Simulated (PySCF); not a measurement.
**CHBr3: a look at the electrons**

Aim: take CHBr3 and analyse its density (charges, bond critical points, surface potential), see where an electron leaves and enters and measure its response to a uniform field.

Method: levels as typed in each script, gas phase, geometry from GFN2-xTB; program: PySCF 2.14.0.

### 1 The starting structure

SMILES `BrC(Br)Br`, 5 atoms, charge 0, spin multiplicity 1.

Bond lengths: Br1–C2 1.942 Å, C2–Br3 1.942 Å, C2–Br4 1.942 Å, C2–H5 1.089 Å. Angles: Br1–C2–Br3 110.8°, Br1–C2–Br4 110.8°, Br1–C2–H5 108.1°, Br3–C2–Br4 110.8°, Br3–C2–H5 108.1°, Br4–C2–H5 108.1°.

As a file:

```
Br    1.7823   -0.4773   -0.0475
C     0.0000    0.0000    0.5568
Br   -1.3046   -1.3049   -0.0475
Br   -0.4778    1.7822   -0.0475
H    -0.0001   -0.0002    1.6460
```

### 2 Density, bond paths and surface potential (B3LYP/def2-svpd)

Contents of input.py:

```python
import numpy as np
from pyscf import gto, scf, dft
from pyscf.scf import atom_ks, atom_hf
from scipy.linalg import block_diag

def solve(mol, dm0=None, hcore=None):
    mf = (dft.UKS if mol.spin else dft.RKS)(mol, xc='b3lyp')
    mf.grids.level = 3
    mf = mf.density_fit(auxbasis='def2-universal-jkfit')
    mf.conv_tol, mf.max_cycle = 1e-8, 80
    if hcore is not None:
        mf.get_hcore = lambda *args: hcore
    mf.kernel(dm0)
    if not mf.converged:
        mf = mf.newton().run(mf.mo_coeff, mf.mo_occ, max_cycle=30)
    assert mf.converged, 'SCF not converged'
    return mf

mol = gto.M(atom='''
Br     1.78234    -0.47734    -0.04749
C      0.00001     0.00004     0.55680
Br    -1.30456    -1.30485    -0.04750
Br    -0.47777     1.78218    -0.04749
H     -0.00006    -0.00019     1.64602
''', basis='def2-svpd', charge=0, spin=0, verbose=4)
mf = solve(mol)
mf.analyze()
# spherically averaged free atoms, for the promolecule
atm = atom_ks.get_atm_nrks(mol, xc='b3lyp')
pro = block_diag(*[(atm[a[0]][2] * atm[a[0]][3]) @ atm[a[0]][2].T for a in mol._atom])
np.savez('result.npz', e=mf.e_tot, c=mf.mo_coeff, occ=mf.mo_occ, eps=mf.mo_energy, pro=pro, dip=mf.dip_moment(verbose=0), s2=mf.spin_square()[0])
```

On the command line:

```bash
$ OMP_NUM_THREADS=1 python input.py
```

### 4 Removing and adding an electron (B3LYP/def2-svpd)

Contents of input.py:

```python
import numpy as np
from pyscf import gto, scf, dft
from pyscf.scf import atom_ks, atom_hf
from scipy.linalg import block_diag

def solve(mol, dm0=None, hcore=None):
    mf = (dft.UKS if mol.spin else dft.RKS)(mol, xc='b3lyp')
    mf.grids.level = 3
    mf = mf.density_fit(auxbasis='def2-universal-jkfit')
    mf.conv_tol, mf.max_cycle = 1e-8, 80
    if hcore is not None:
        mf.get_hcore = lambda *args: hcore
    mf.kernel(dm0)
    if not mf.converged:
        mf = mf.newton().run(mf.mo_coeff, mf.mo_occ, max_cycle=30)
    assert mf.converged, 'SCF not converged'
    return mf

mol = gto.M(atom='''
Br     1.78234    -0.47734    -0.04749
C      0.00001     0.00004     0.55680
Br    -1.30456    -1.30485    -0.04750
Br    -0.47777     1.78218    -0.04749
H     -0.00006    -0.00019     1.64602
''', basis='def2-svpd', charge=0, spin=0, verbose=4)
mf = solve(mol)
out = dict(e0=mf.e_tot, dm0=mf.make_rdm1(), c=mf.mo_coeff, occ=mf.mo_occ, eps=mf.mo_energy)
for name, dq, spin in [('cation', 1, 1)]:
    ion = mol.copy().set(charge=mol.charge + dq, spin=spin).build()
    mi = solve(ion)
    if spin and dq > 0 and mol.nao < 130:
        c, _, stable, _ = mi.stability(return_status=True)
        if not stable:
            mi = solve(ion, mi.make_rdm1(c, mi.mo_occ))
    print(name, 'vertical energy change / eV', (mi.e_tot - mf.e_tot) * 27.211386)
    out.update({'e_' + name: mi.e_tot, 'dm_' + name: mi.make_rdm1(), 's2_' + name: mi.spin_square()[0], 'eps_' + name: mi.mo_energy, 'occ_' + name: mi.mo_occ})
# spherically averaged free atoms, for the promolecule
atm = atom_ks.get_atm_nrks(mol, xc='b3lyp')
pro = block_diag(*[(atm[a[0]][2] * atm[a[0]][3]) @ atm[a[0]][2].T for a in mol._atom])
np.savez('result.npz', pro=pro, **out)
```

### 6 Response to an electric field (B3LYP/def2-svpd)

Contents of input.py:

```python
import numpy as np
from pyscf import gto, scf, dft
from pyscf.scf import atom_ks, atom_hf
from scipy.linalg import block_diag

def solve(mol, dm0=None, hcore=None):
    mf = (dft.UKS if mol.spin else dft.RKS)(mol, xc='b3lyp')
    mf.grids.level = 3
    mf = mf.density_fit(auxbasis='def2-universal-jkfit')
    mf.conv_tol, mf.max_cycle = 1e-8, 80
    if hcore is not None:
        mf.get_hcore = lambda *args: hcore
    mf.kernel(dm0)
    if not mf.converged:
        mf = mf.newton().run(mf.mo_coeff, mf.mo_occ, max_cycle=30)
    assert mf.converged, 'SCF not converged'
    return mf

mol = gto.M(atom='''
Br     1.78234    -0.47734    -0.04749
C      0.00001     0.00004     0.55680
Br    -1.30456    -1.30485    -0.04750
Br    -0.47777     1.78218    -0.04749
H     -0.00006    -0.00019     1.64602
''', basis='def2-svpd', charge=0, spin=0, verbose=4)
field = np.array([0.004, 0.0, 0.0])  # atomic units
mol.set_common_orig(mol.atom_charges() @ mol.atom_coords() / mol.atom_charges().sum())
mf = solve(mol)
out = dict(dm0=mf.make_rdm1(), d0=mf.dip_moment(unit='AU'), e0=mf.e_tot)
for name, sign in (('p', 1), ('m', -1)):
    h = mf.get_hcore() + sign * np.einsum('x,xij->ij', field, mol.intor('int1e_r'))
    mi = solve(mol, mf.make_rdm1(), h)
    out.update({'dm' + name: mi.make_rdm1(), 'd' + name: mi.dip_moment(unit='AU'), 'e' + name: mi.e_tot})
# spherically averaged free atoms, for the promolecule
atm = atom_ks.get_atm_nrks(mol, xc='b3lyp')
pro = block_diag(*[(atm[a[0]][2] * atm[a[0]][3]) @ atm[a[0]][2].T for a in mol._atom])
np.savez('result.npz', pro=pro, **out)
```

(Steps that only read results are left out.)

Q: Predict the outcome of this session. Wanted: dipole moment; HOMO, LUMO; vertical ionisation energy; polarisability along the field.

As calculated:

| quantity | value |
| --- | --- |
| dipole moment (B3LYP/def2-svpd) | 0.84 D |
| HOMO, LUMO (B3LYP/def2-svpd) | -7.90, -2.29 eV |
| vertical ionisation energy (B3LYP/def2-svpd) | 10.08 eV |
| polarisability along the field (B3LYP/def2-svpd) | 90.0 bohr³ |

At B3LYP/def2-svpd: The highest Hirshfeld charge is on H5 (+0.06 e), the lowest on Br1, Br3 and Br4 (−0.02 e). Measured dipole moment of CHBr3: 0.99 D (NIST CCCBDB Release 22 (SRD 101), experimental dipoles). This calculation gives 0.84 D (-0.15 D). The geometry is from GFN2-xTB, and vibration is left out. The ionisation energy from two SCF runs, 10.08 eV, lies 2.2 eV above −ε(HOMO) = 7.90 eV of the same level, B3LYP/def2-svpd, since self-interaction lifts this functional's HOMO. The geometry was not optimised at these levels.

**Sources of the measured values.**

From NIST CCCBDB Release 22 (SRD 101), experimental dipoles, for the gas of CHBr3: dipole moment 0.99 D.

Timing: 3 timed runs behind this (inputs of 5 atoms) needed 21 to 66 s of wall time each, on one thread of Arm Neoverse V1. The hosts were shared, so the times are rough.
